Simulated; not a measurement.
# C₂H₆BF: single points with varied inputs, part 2 of 2

Gaussian basis; the settings change from run to run. The steps go on from the part before.

### 7 B2GP-PLYP/def2-mTZVP

Set apart from the defaults: a grid of angular degree 23.

Contents of in.yaml:

```yaml
crystal:
  periodic: [false, false, false]
  atoms:
    - {symbol: C, position_ang: [-0.530530, 1.237727, 0.217189]}
    - {symbol: B, position_ang: [0.006879, 0.029355, -0.603216]}
    - {symbol: C, position_ang: [0.537201, -1.238323, 0.128322]}
    - {symbol: F, position_ang: [0.994537, -2.259180, -0.691479]}
    - {symbol: H, position_ang: [-1.564546, 1.449732, -0.081366]}
    - {symbol: H, position_ang: [-0.499238, 1.124819, 1.303203]}
    - {symbol: H, position_ang: [0.026172, 2.142387, -0.055902]}
    - {symbol: H, position_ang: [0.013207, 0.068449, -1.800753]}
    - {symbol: H, position_ang: [-0.254084, -1.648485, 0.775171]}
    - {symbol: H, position_ang: [1.353603, -0.957681, 0.811728]}
basis:
  gaussian: {orbitals: def2-mTZVP, final_grid: {core_spheres: 8, valence_spheres: 7, degree: 23}}
hamiltonian: {xc: {name: B2GP-PLYP}}
output: {forces: true}
```

Launch:

```console
> dft run in.yaml --threads 2 --pin off --events-out ev --progress --plain --max-ram 4352MiB
```

The log of the run, shortened:

```text
Functional definition: B2GP-PLYP
  name "B2GP-PLYP"
  cite "Karton, Tarnopolsky, Lamère, Schatz & Martin, J. Phys. Chem. A 112, 12868 (2008) doi:10.1021/jp801805p"
  cite "Becke, Phys. Rev. A 38, 3098 (1988) doi:10.1103/PhysRevA.38.3098"
  cite "Lee, Yang & Parr, Phys. Rev. B 37, 785 (1988) doi:10.1103/PhysRevB.37.785"
[...]
894 factors; integrals over basis functions are off by at most 1.1e-3 eV
[...]
mean field -5553.39408789 eV, -204.0834685041 hartree, gradient 3.7e-6 eV, S^2 0.000000; 0 other end points of the search recorded, 0 dependent functions left out
4 core orbitals not correlated: weight in the atoms' cores, before any rotation towards them, 1.000 or more for the frozen orbitals, at most 0.000 for the correlated occupied ones
reference -5553.39418362 eV, -204.0834720223 hartree; 12, 12 occupied and 78, 78 virtual orbitals, 894 factors
[...]
Atom 0 at    -0.530530     1.237727     0.217189 Å, force    -0.059765     0.131866     0.012411 eV/Å
Atom 1 at     0.006879     0.029355    -0.603216 Å, force     0.007352     0.000334    -0.340282 eV/Å
Atom 2 at     0.537201    -1.238323     0.128322 Å, force    -0.160407     0.332539     0.600421 eV/Å
Atom 3 at     0.994537    -2.259180    -0.691479 Å, force     0.145103    -0.322963    -0.288270 eV/Å
Atom 4 at    -1.564546     1.449732    -0.081366 Å, force     0.116871    -0.020117     0.070556 eV/Å
Atom 5 at    -0.499238     1.124819     1.303203 Å, force    -0.010574     0.030280    -0.138544 eV/Å
Atom 6 at     0.026172     2.142387    -0.055902 Å, force    -0.065541    -0.099871     0.068032 eV/Å
Atom 7 at     0.013207     0.068449    -1.800753 Å, force    -0.002542    -0.003069     0.235368 eV/Å
Atom 8 at    -0.254084    -1.648485     0.775171 Å, force     0.133600     0.025748    -0.107276 eV/Å
Atom 9 at     1.353603    -0.957681     0.811728 Å, force    -0.104097    -0.074747    -0.112417 eV/Å
Dipole moment:    -0.169052     0.376906     0.299243 e Å
```

It took 2.1 s on 2 threads of Intel Xeon Platinum 8559C, shared host; peak memory 0.4 GiB.

Largest force 0.705 eV/Å, dipole 2.45 D.

### 8 revPBE0/aug-cc-pVTZ

Set apart from the defaults: atoms shaken by 0.08 Å, D4 dispersion.

Contents of in.yaml:

```yaml
crystal:
  periodic: [false, false, false]
  atoms:
    - {symbol: C, position_ang: [-0.609944, 1.314892, 0.186134]}
    - {symbol: B, position_ang: [0.050802, 0.028326, -0.612623]}
    - {symbol: C, position_ang: [0.430045, -1.257763, 0.084433]}
    - {symbol: F, position_ang: [0.837671, -2.221615, -0.622881]}
    - {symbol: H, position_ang: [-1.503437, 1.508653, -0.076987]}
    - {symbol: H, position_ang: [-0.587055, 1.031925, 1.335065]}
    - {symbol: H, position_ang: [0.188600, 2.140698, -0.137854]}
    - {symbol: H, position_ang: [-0.034659, 0.094136, -1.816098]}
    - {symbol: H, position_ang: [-0.197992, -1.552949, 0.654825]}
    - {symbol: H, position_ang: [1.384047, -0.910267, 0.702786]}
basis:
  gaussian: {orbitals: aug-cc-pVTZ}
hamiltonian: {xc: {name: revPBE0}, dispersion: d4}
```

Same command.

The log of the run:

```text
Functional definition: revPBE0
  name "revPBE0"
  cite "Zhang & Yang, Phys. Rev. Lett. 80, 890 (1998) doi:10.1103/PhysRevLett.80.890"
  cite "Adamo & Barone, J. Chem. Phys. 110, 6158 (1999) doi:10.1063/1.478522"
  cite "Perdew, Burke & Ernzerhof, Phys. Rev. Lett. 77, 3865 (1996) doi:10.1103/PhysRevLett.77.3865"
  parameter a = 0.25
  parameter kappa = 1.245
  parameter beta = 0.06672455060314922
  exchange = (1 - a)*pbe_x(kappa = kappa, mu = beta*pi^2/3) + a*exact_x
  correlation = pbe_c(beta = beta)
1224 factors; their error is unknown
mean field evaluation 1: about -5553.6220 eV, gradient 6.1e1 eV
mean field evaluation 2: about -5552.7235 eV, gradient 6.0e1 eV
mean field evaluation 4: about -5561.8754 eV, gradient 2.0e0 eV
mean field evaluation 8: about -5561.8601 eV, gradient 4.9e-2 eV
mean field -5561.86012150 eV, -204.3945895009 hartree, gradient 8.0e-5 eV, S^2 0.000000; 0 other end points of the search recorded, 0 dependent functions left out
reference -5561.86017745 eV, -204.3945915572 hartree; 16, 16 occupied and 306, 306 virtual orbitals, 1224 factors
Total energy: -5562.17097684 eV, -204.4060132240 hartree
```

Run time: 4.4 s. Hardware: 2 threads of Intel Xeon Platinum 8559C, shared host; peak memory 0.64 GiB.

### 9 revPBE0/def2-SVPD

This run has D3(BJ) with three-body dispersion.

Contents of in.yaml:

```yaml
crystal:
  periodic: [false, false, false]
  atoms:
    - {symbol: C, position_ang: [-0.530530, 1.237727, 0.217189]}
    - {symbol: B, position_ang: [0.006879, 0.029355, -0.603216]}
    - {symbol: C, position_ang: [0.537201, -1.238323, 0.128322]}
    - {symbol: F, position_ang: [0.994537, -2.259180, -0.691479]}
    - {symbol: H, position_ang: [-1.564546, 1.449732, -0.081366]}
    - {symbol: H, position_ang: [-0.499238, 1.124819, 1.303203]}
    - {symbol: H, position_ang: [0.026172, 2.142387, -0.055902]}
    - {symbol: H, position_ang: [0.013207, 0.068449, -1.800753]}
    - {symbol: H, position_ang: [-0.254084, -1.648485, 0.775171]}
    - {symbol: H, position_ang: [1.353603, -0.957681, 0.811728]}
basis:
  gaussian: {orbitals: def2-SVPD}
hamiltonian: {xc: {name: revPBE0}, dispersion: d3bjatm}
output: {forces: true}
```

The command is unchanged.

The log of the run, shortened:

```text
Functional definition: revPBE0
  name "revPBE0"
  cite "Zhang & Yang, Phys. Rev. Lett. 80, 890 (1998) doi:10.1103/PhysRevLett.80.890"
  cite "Adamo & Barone, J. Chem. Phys. 110, 6158 (1999) doi:10.1063/1.478522"
  cite "Perdew, Burke & Ernzerhof, Phys. Rev. Lett. 77, 3865 (1996) doi:10.1103/PhysRevLett.77.3865"
[...]
1066 factors; their error is unknown
[...]
mean field -5558.44872944 eV, -204.2692231552 hartree, gradient 1.1e-5 eV, S^2 0.000000; 0 other end points of the search recorded, 0 dependent functions left out
[...]
reference -5558.44877154 eV, -204.2692247022 hartree; 16, 16 occupied and 115, 115 virtual orbitals, 1066 factors
Total energy: -5558.76854979 eV, -204.2809763362 hartree
Atom 0 at    -0.530530     1.237727     0.217189 Å, force     0.010067    -0.026480     0.006801 eV/Å
Atom 1 at     0.006879     0.029355    -0.603216 Å, force    -0.017479     0.039903    -0.000360 eV/Å
Atom 2 at     0.537201    -1.238323     0.128322 Å, force     0.012435    -0.034613    -0.039182 eV/Å
Atom 3 at     0.994537    -2.259180    -0.691479 Å, force     0.074657    -0.168988    -0.105281 eV/Å
Atom 4 at    -1.564546     1.449732    -0.081366 Å, force    -0.221411     0.039150    -0.071778 eV/Å
Atom 5 at    -0.499238     1.124819     1.303203 Å, force     0.011106    -0.035272     0.256967 eV/Å
Atom 6 at     0.026172     2.142387    -0.055902 Å, force     0.125252     0.191176    -0.066165 eV/Å
Atom 7 at     0.013207     0.068449    -1.800753 Å, force    -0.000796     0.014604    -0.242551 eV/Å
Atom 8 at    -0.254084    -1.648485     0.775171 Å, force    -0.151180    -0.076725     0.126634 eV/Å
Atom 9 at     1.353603    -0.957681     0.811728 Å, force     0.157349     0.057247     0.134914 eV/Å
Dipole moment:    -0.162615     0.361866     0.299824 e Å
```

Run time: 2.1 s. Hardware: 2 threads of Intel Xeon Platinum 8559C, shared host; peak memory 0.4 GiB.

Largest force 0.260 eV/Å, dipole 2.39 D.

### 10 wB97X/aug-pcseg-2

Options: charge +1, multiplicity 2, restricted open-shell orbitals.

in.yaml: that of step 9 with these lines changed.

```diff
@@ -14,4 +14,6 @@
 basis:
-  gaussian: {orbitals: def2-SVPD}
-hamiltonian: {xc: {name: revPBE0}, dispersion: d3bjatm}
+  gaussian: {orbitals: aug-pcseg-2}
+total_charge: 1
+magnetization: {spin_polarized: false, initial_magnetization: 1}
+hamiltonian: {xc: {name: wB97X}}
 output: {forces: true}
```

Launched as before.

The log of the run, shortened:

```text
Functional definition: wB97X
  name "wB97X"
  cite "Chai & Head-Gordon, J. Chem. Phys. 128, 084106 (2008) doi:10.1063/1.2834918"
  cite "Becke, J. Chem. Phys. 107, 8554 (1997) doi:10.1063/1.475007"
[...]
  # The coefficients of nought are those of the uniform gas.
[...]
      + exact_x_lr(omega)
[...]
      + integral(e_c_pw_opposite_spin*poly(b97_u_opposite, 1, cos1, cos2, cos3, cos4))
1169 factors; their error is unknown
591 factors; integrals over basis functions are off by at most 2.6e-5 eV
[...]
mean field -5554.35147441 eV, -204.1186518099 hartree, gradient 3.7e-5 eV, S^2 0.750000; 4 other end points of the search recorded, 0 dependent functions left out
[...]
reference -5554.35143064 eV, -204.1186502014 hartree; 16, 15 occupied and 306, 307 virtual orbitals, 1169 factors
Total energy: -5554.35143064 eV, -204.1186502014 hartree
Atom 0 at    -0.530530     1.237727     0.217189 Å, force     0.436440    -1.041309     0.387824 eV/Å
Atom 1 at     0.006879     0.029355    -0.603216 Å, force    -1.950734     4.568864    -1.006051 eV/Å
Atom 2 at     0.537201    -1.238323     0.128322 Å, force     2.354454    -5.513299     0.857249 eV/Å
Atom 3 at     0.994537    -2.259180    -0.691479 Å, force    -0.928577     2.093552     1.249320 eV/Å
Atom 4 at    -1.564546     1.449732    -0.081366 Å, force    -0.118467    -0.384352    -0.075808 eV/Å
Atom 5 at    -0.499238     1.124819     1.303203 Å, force    -0.130125     0.300816     0.021758 eV/Å
Atom 6 at     0.026172     2.142387    -0.055902 Å, force     0.367679    -0.174341    -0.069687 eV/Å
Atom 7 at     0.013207     0.068449    -1.800753 Å, force     0.420975    -0.968578    -0.133420 eV/Å
Atom 8 at    -0.254084    -1.648485     0.775171 Å, force    -0.783395     0.320303    -0.628995 eV/Å
Atom 9 at     1.353603    -0.957681     0.811728 Å, force     0.331749     0.798343    -0.602190 eV/Å
Dipole moment:    -0.168012     0.373643     0.291766 e Å
```

Run time: 52 s. Hardware: 2 threads of Intel Xeon Platinum 8559C, shared host; peak memory 1.7 GiB.

Largest force 6.056 eV/Å.

### 11 All runs side by side

| level | charge | multiplicity | geometry | functions | energy (eV) | time |
| --- | --- | --- | --- | --- | --- | --- |
| r2SCAN/def2-mTZVP | 0 | 1 | relaxed | 94 | -5563.465 | 0.95 s |
| BHLYP/def2-SVP | 0 | 3 | relaxed | 86 | -5552.090 | 2.8 s |
| RPBE/aug-cc-pVTZ | 0 | 1 | relaxed | 322 | -5567.247 | 5 s |
| MP2/6-31G | 0 | 1 | relaxed | 48 | -5540.756 | 0.3 s |
| r2SCAN50/6-31G | 0 | 1 | relaxed | 48 | -5559.200 | 1.3 s |
| B2GP-PLYP/def2-mTZVP | 0 | 1 | relaxed | 94 | -5559.496 | 2.1 s |
| revPBE0/aug-cc-pVTZ | 0 | 1 | shaken | 322 | -5562.171 | 4.4 s |
| revPBE0/def2-SVPD | 0 | 1 | relaxed | 131 | -5558.769 | 2.1 s |
| wB97X/aug-pcseg-2 | 1 | 2 | relaxed | 322 | -5554.351 | 52 s |

### 12 Outcome

This closing draws on all 2 parts.

| quantity | value |
| --- | --- |
| runs | 9 |
| quickest | MP2/6-31G, 0.3 s |
| slowest | wB97X/aug-pcseg-2, 52 s |
| spread of total energies, same state and geometry | 26.5 eV |
| dipole, same state and geometry | 2.23 to 2.77 D |

In words: wB97X/aug-pcseg-2 took 172 times as long as MP2/6-31G. The jobs differ in tasks and options as well as level. Total energies at one charge and spin differ by 26 eV between levels, so only differences within one level mean anything. At the PBE0-D4/def2-TZVP geometry and in the same state, runs without warnings or point charges leave forces up to 1.55 eV/Å (r2SCAN50/6-31G). At that geometry and state the dipole changes by 24 % between the lowest and highest value.
